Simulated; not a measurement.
# CSTe: a short trajectory

Aim: follow CSTe for 50 steps with a Langevin thermostat (1500 K) and see how far bonds stretch and how energy moves between motion and potential.

The runs use an electronic-structure code, Gaussian basis; BLYP/def2-SVP with D3(BJ) with three-body dispersion.

1 further run of the same task is left out (for a known fault of the program).

## (1) The geometry

The structure was relaxed beforehand with PBE0-D4 in a triple-zeta def2 set. Te takes the def2 core potential; no spin-orbit term is included.

SMILES `S=C=[Te]`, 3 atoms, charge 0, spin multiplicity 1.

Atoms are counted from 1 here; the program's logs count them from 0.

Bond lengths: S1–C2 1.543 Å, C2–Te3 1.901 Å. Angles: S1–C2–Te3 180.0°.

## (2) The run

File in.yaml:

```yaml
crystal:
  periodic: [false, false, false]
  atoms:
    - {symbol: S, position_ang: [1.297387, 0.678144, 0.787019]}
    - {symbol: C, position_ang: [0.093340, 0.048766, 0.056620]}
    - {symbol: Te, position_ang: [-1.390727, -0.726911, -0.843639]}
basis:
  gaussian: {orbitals: def2-SVP}
hamiltonian: {xc: {name: BLYP}, dispersion: d3bjatm}
md: {timestep: 0.5 fs, n_steps: 50, ensemble: nvt_langevin, temperature: 1500, initial_velocities: maxwell_boltzmann, friction: 0.01, seed: 524}
```

Command:

```
> dft run in.yaml --threads 4 --pin off --events-out ev --progress --plain --max-ram 10444MiB
```

What it wrote:

```text
Functional definition: BLYP
  name "BLYP"
  cite "Becke, Phys. Rev. A 38, 3098 (1988) doi:10.1103/PhysRevA.38.3098"
  cite "Lee, Yang & Parr, Phys. Rev. B 37, 785 (1988) doi:10.1103/PhysRevB.37.785"
  parameter beta = 0.0042
  parameter a = 0.04918
  parameter b = 0.132
  parameter c = 0.2533
  parameter d = 0.349
  exchange = b88_x(beta = beta)
  correlation = lyp_c(a = a, b = b, c = c, d = d)
683 factors; their error is unknown
mean field evaluation 1: about -19151.8272 eV, gradient 5.4e1 eV
mean field evaluation 2: about -19111.6985 eV, gradient 1.1e2 eV
mean field evaluation 4: about -19150.4830 eV, gradient 4.8e1 eV
mean field evaluation 8: about -19159.1852 eV, gradient 1.3e-1 eV
mean field evaluation 16: about -19159.1627 eV, gradient 1.4e-5 eV
mean field -19159.16266223 eV, -704.0862412901 hartree, gradient 1.3e-5 eV, S^2 0.000000; 0 other end points of the search recorded, 0 dependent functions left out
the calculation of the forces begins
reference -19159.16289693 eV, -704.0862499152 hartree; 23, 23 occupied and 35, 35 virtual orbitals, 683 factors
md step     0: t =     0.00 fs  T =  1000.0 K  F+E_penalty+E_count = -19159.37009218 eV  E_kin = 0.387780 eV  (27 SCF iters)
these checks for a lower state are left out or cut short: starts, cluster_reference, orbital_swaps, neighbouring_geometries, increment
683 factors; their error is unknown
mean field -19159.16312828 eV, -704.0862584171 hartree, gradient 6.7e-5 eV, S^2 0.000000; 0 other end points of the search recorded, 0 dependent functions left out
the calculation of the forces begins
reference -19159.16336285 eV, -704.0862670375 hartree; 23, 23 occupied and 35, 35 virtual orbitals, 683 factors
md step     1: t =     0.50 fs  T =   980.9 K  F+E_penalty+E_count = -19159.37056403 eV  E_kin = 0.380359 eV  (26 SCF iters)
these checks for a lower state are left out or cut short: starts, cluster_reference, orbital_swaps, neighbouring_geometries, increment
683 factors; their error is unknown
mean field -19159.16126104 eV, -704.0861897972 hartree, gradient 6.6e-5 eV, S^2 0.000000; 0 other end points of the search recorded, 0 dependent functions left out
the calculation of the forces begins
reference -19159.16149549 eV, -704.0861984131 hartree; 23, 23 occupied and 35, 35 virtual orbitals, 683 factors
md step     2: t =     1.00 fs  T =  1051.7 K  F+E_penalty+E_count = -19159.36868992 eV  E_kin = 0.407833 eV  (26 SCF iters)
[... from here on, the SCF cycles and remarks between the steps are left out ...]
md step     3: t =     1.50 fs  T =  1127.5 K  F+E_penalty+E_count = -19159.36422602 eV  E_kin = 0.437231 eV  (26 SCF iters)
md step     4: t =     2.00 fs  T =  1136.9 K  F+E_penalty+E_count = -19159.35684173 eV  E_kin = 0.440873 eV  (26 SCF iters)
md step     5: t =     2.50 fs  T =   997.7 K  F+E_penalty+E_count = -19159.34638556 eV  E_kin = 0.386882 eV  (26 SCF iters)
md step     6: t =     3.00 fs  T =   990.5 K  F+E_penalty+E_count = -19159.33468145 eV  E_kin = 0.384084 eV  (26 SCF iters)
md step     7: t =     3.50 fs  T =  1013.5 K  F+E_penalty+E_count = -19159.32177698 eV  E_kin = 0.393012 eV  (26 SCF iters)
md step     8: t =     4.00 fs  T =   809.2 K  F+E_penalty+E_count = -19159.30871855 eV  E_kin = 0.313802 eV  (26 SCF iters)
md step     9: t =     4.50 fs  T =   806.0 K  F+E_penalty+E_count = -19159.29784991 eV  E_kin = 0.312550 eV  (26 SCF iters)
md step    10: t =     5.00 fs  T =   793.6 K  F+E_penalty+E_count = -19159.29009788 eV  E_kin = 0.307751 eV  (26 SCF iters)
md step    11: t =     5.50 fs  T =   820.2 K  F+E_penalty+E_count = -19159.28523176 eV  E_kin = 0.318062 eV  (26 SCF iters)
md step    12: t =     6.00 fs  T =   664.3 K  F+E_penalty+E_count = -19159.28401865 eV  E_kin = 0.257612 eV  (26 SCF iters)
md step    13: t =     6.50 fs  T =   657.2 K  F+E_penalty+E_count = -19159.28735712 eV  E_kin = 0.254860 eV  (27 SCF iters)
md step    14: t =     7.00 fs  T =   619.7 K  F+E_penalty+E_count = -19159.29396824 eV  E_kin = 0.240297 eV  (27 SCF iters)
md step    15: t =     7.50 fs  T =   680.0 K  F+E_penalty+E_count = -19159.30462544 eV  E_kin = 0.263693 eV  (27 SCF iters)
md step    16: t =     8.00 fs  T =   692.2 K  F+E_penalty+E_count = -19159.31767804 eV  E_kin = 0.268437 eV  (26 SCF iters)
md step    17: t =     8.50 fs  T =   619.3 K  F+E_penalty+E_count = -19159.32987090 eV  E_kin = 0.240161 eV  (26 SCF iters)
md step    18: t =     9.00 fs  T =   713.1 K  F+E_penalty+E_count = -19159.34100872 eV  E_kin = 0.276519 eV  (26 SCF iters)
md step    19: t =     9.50 fs  T =   674.4 K  F+E_penalty+E_count = -19159.35093346 eV  E_kin = 0.261534 eV  (26 SCF iters)
md step    20: t =    10.00 fs  T =   670.8 K  F+E_penalty+E_count = -19159.35916576 eV  E_kin = 0.260134 eV  (28 SCF iters)
md step    21: t =    10.50 fs  T =   632.4 K  F+E_penalty+E_count = -19159.36581098 eV  E_kin = 0.245239 eV  (26 SCF iters)
md step    22: t =    11.00 fs  T =   804.6 K  F+E_penalty+E_count = -19159.37079966 eV  E_kin = 0.312016 eV  (26 SCF iters)
md step    23: t =    11.50 fs  T =   825.9 K  F+E_penalty+E_count = -19159.37354628 eV  E_kin = 0.320258 eV  (26 SCF iters)
md step    24: t =    12.00 fs  T =   986.7 K  F+E_penalty+E_count = -19159.37338250 eV  E_kin = 0.382624 eV  (26 SCF iters)
md step    25: t =    12.50 fs  T =   905.3 K  F+E_penalty+E_count = -19159.37081379 eV  E_kin = 0.351074 eV  (26 SCF iters)
md step    26: t =    13.00 fs  T =   946.6 K  F+E_penalty+E_count = -19159.36595339 eV  E_kin = 0.367074 eV  (26 SCF iters)
md step    27: t =    13.50 fs  T =   886.8 K  F+E_penalty+E_count = -19159.35881996 eV  E_kin = 0.343880 eV  (26 SCF iters)
md step    28: t =    14.00 fs  T =   825.0 K  F+E_penalty+E_count = -19159.35117132 eV  E_kin = 0.319937 eV  (26 SCF iters)
md step    29: t =    14.50 fs  T =   815.2 K  F+E_penalty+E_count = -19159.34350106 eV  E_kin = 0.316122 eV  (26 SCF iters)
md step    30: t =    15.00 fs  T =   869.1 K  F+E_penalty+E_count = -19159.33670444 eV  E_kin = 0.337025 eV  (26 SCF iters)
md step    31: t =    15.50 fs  T =   738.6 K  F+E_penalty+E_count = -19159.33170795 eV  E_kin = 0.286399 eV  (27 SCF iters)
md step    32: t =    16.00 fs  T =   732.3 K  F+E_penalty+E_count = -19159.32940583 eV  E_kin = 0.283973 eV  (27 SCF iters)
md step    33: t =    16.50 fs  T =   723.7 K  F+E_penalty+E_count = -19159.32900448 eV  E_kin = 0.280646 eV  (27 SCF iters)
md step    34: t =    17.00 fs  T =   711.5 K  F+E_penalty+E_count = -19159.33011551 eV  E_kin = 0.275921 eV  (27 SCF iters)
md step    35: t =    17.50 fs  T =   749.0 K  F+E_penalty+E_count = -19159.33493395 eV  E_kin = 0.290458 eV  (27 SCF iters)
md step    36: t =    18.00 fs  T =   611.0 K  F+E_penalty+E_count = -19159.34176874 eV  E_kin = 0.236920 eV  (27 SCF iters)
md step    37: t =    18.50 fs  T =   692.2 K  F+E_penalty+E_count = -19159.34922709 eV  E_kin = 0.268437 eV  (27 SCF iters)
md step    38: t =    19.00 fs  T =   787.0 K  F+E_penalty+E_count = -19159.35736636 eV  E_kin = 0.305198 eV  (27 SCF iters)
md step    39: t =    19.50 fs  T =   872.8 K  F+E_penalty+E_count = -19159.36535050 eV  E_kin = 0.338465 eV  (27 SCF iters)
md step    40: t =    20.00 fs  T =  1036.7 K  F+E_penalty+E_count = -19159.37372745 eV  E_kin = 0.402021 eV  (27 SCF iters)
md step    41: t =    20.50 fs  T =  1113.5 K  F+E_penalty+E_count = -19159.38188178 eV  E_kin = 0.431802 eV  (27 SCF iters)
md step    42: t =    21.00 fs  T =  1174.3 K  F+E_penalty+E_count = -19159.38869272 eV  E_kin = 0.455371 eV  (29 SCF iters)
md step    43: t =    21.50 fs  T =  1250.5 K  F+E_penalty+E_count = -19159.39448158 eV  E_kin = 0.484921 eV  (27 SCF iters)
md step    44: t =    22.00 fs  T =  1571.4 K  F+E_penalty+E_count = -19159.39963964 eV  E_kin = 0.609368 eV  (26 SCF iters)
md step    45: t =    22.50 fs  T =  1654.0 K  F+E_penalty+E_count = -19159.40341777 eV  E_kin = 0.641392 eV  (26 SCF iters)
md step    46: t =    23.00 fs  T =  1601.6 K  F+E_penalty+E_count = -19159.40466977 eV  E_kin = 0.621068 eV  (26 SCF iters)
md step    47: t =    23.50 fs  T =  1590.1 K  F+E_penalty+E_count = -19159.40324017 eV  E_kin = 0.616610 eV  (26 SCF iters)
md step    48: t =    24.00 fs  T =  1618.9 K  F+E_penalty+E_count = -19159.39953324 eV  E_kin = 0.627781 eV  (27 SCF iters)
md step    49: t =    24.50 fs  T =  1525.4 K  F+E_penalty+E_count = -19159.39375946 eV  E_kin = 0.591518 eV  (27 SCF iters)
these checks for a lower state are left out or cut short: starts, cluster_reference, orbital_swaps, neighbouring_geometries, increment
683 factors; their error is unknown
mean field -19159.18340955 eV, -704.0870037401 hartree, gradient 6.4e-5 eV, S^2 0.000000; 0 other end points of the search recorded, 0 dependent functions left out
the calculation of the forces begins
reference -19159.18364638 eV, -704.0870124434 hartree; 23, 23 occupied and 35, 35 virtual orbitals, 683 factors
683 factors; their error is unknown
mean field -19159.18340955 eV, -704.0870037401 hartree, gradient 6.4e-5 eV, S^2 0.000000; 1 other end points of the search recorded, 0 dependent functions left out
the calculation of the forces begins
reference -19159.18364638 eV, -704.0870124434 hartree; 23, 23 occupied and 35, 35 virtual orbitals, 683 factors
md step    50: t =    25.00 fs  T =  1480.1 K  F+E_penalty+E_count = -19159.38657705 eV  E_kin = 0.573939 eV  (29 SCF iters)
Total energy: -19159.38681388 eV, -704.0944787112 hartree
Atom 0 at     1.215538     0.701684     0.986915 Å, force    -0.988116    -0.725473    -0.630456 eV/Å
Atom 1 at     0.050446    -0.031596     0.166403 Å, force     0.843456     0.731942     0.466989 eV/Å
Atom 2 at    -1.373927    -0.802116    -0.916254 Å, force     0.144660    -0.006469     0.163467 eV/Å
Dipole moment:    -0.079853    -0.029823    -0.069142 e Å
```

Run time: 14 s. Hardware: 4 threads of Arm Neoverse V2, shared host.

## (3) The trajectory

One row in 4; energies are counted from the first frame:

| time (fs) | T (K) | potential (meV) | C2–Te3 (Å) |
| --- | --- | --- | --- |
| 0.0 | 1000 | 0.0 | 1.901 |
| 2.0 | 1137 | 13.2 | 1.878 |
| 4.0 | 809 | 61.4 | 1.860 |
| 6.0 | 664 | 86.1 | 1.855 |
| 8.0 | 692 | 52.4 | 1.867 |
| 10.0 | 671 | 10.9 | 1.886 |
| 12.0 | 987 | -3.3 | 1.911 |
| 14.0 | 825 | 18.9 | 1.935 |
| 16.0 | 732 | 40.7 | 1.953 |
| 18.0 | 611 | 28.3 | 1.961 |
| 20.0 | 1037 | -3.6 | 1.959 |
| 22.0 | 1571 | -29.5 | 1.955 |
| 24.0 | 1619 | -29.4 | 1.949 |

Positions (Å) and forces (eV/Å) at 25.0 fs:

```xyz
3

S     1.216    0.702    0.987   -0.988   -0.725   -0.630
C     0.050   -0.032    0.166    0.843    0.732    0.467
Te   -1.374   -0.802   -0.916    0.145   -0.006    0.163
```

## (4) Results

| quantity | value |
| --- | --- |
| length | 50 steps of 0.5 fs |
| temperature, first and last frame | 1000, 1480 K |
| temperature, second half | mean 1057 K, from 611 to 1654 K |
| swing of the potential | 121 meV |
| range of C2–Te3 | 1.855 to 1.961 Å |

In words: The first value differs from the one set because the log counts other degrees of freedom than the draw of velocities did. C2–Te3 swings most, by 0.11 Å; no bond breaks. A run of 25 fs gives no averages.
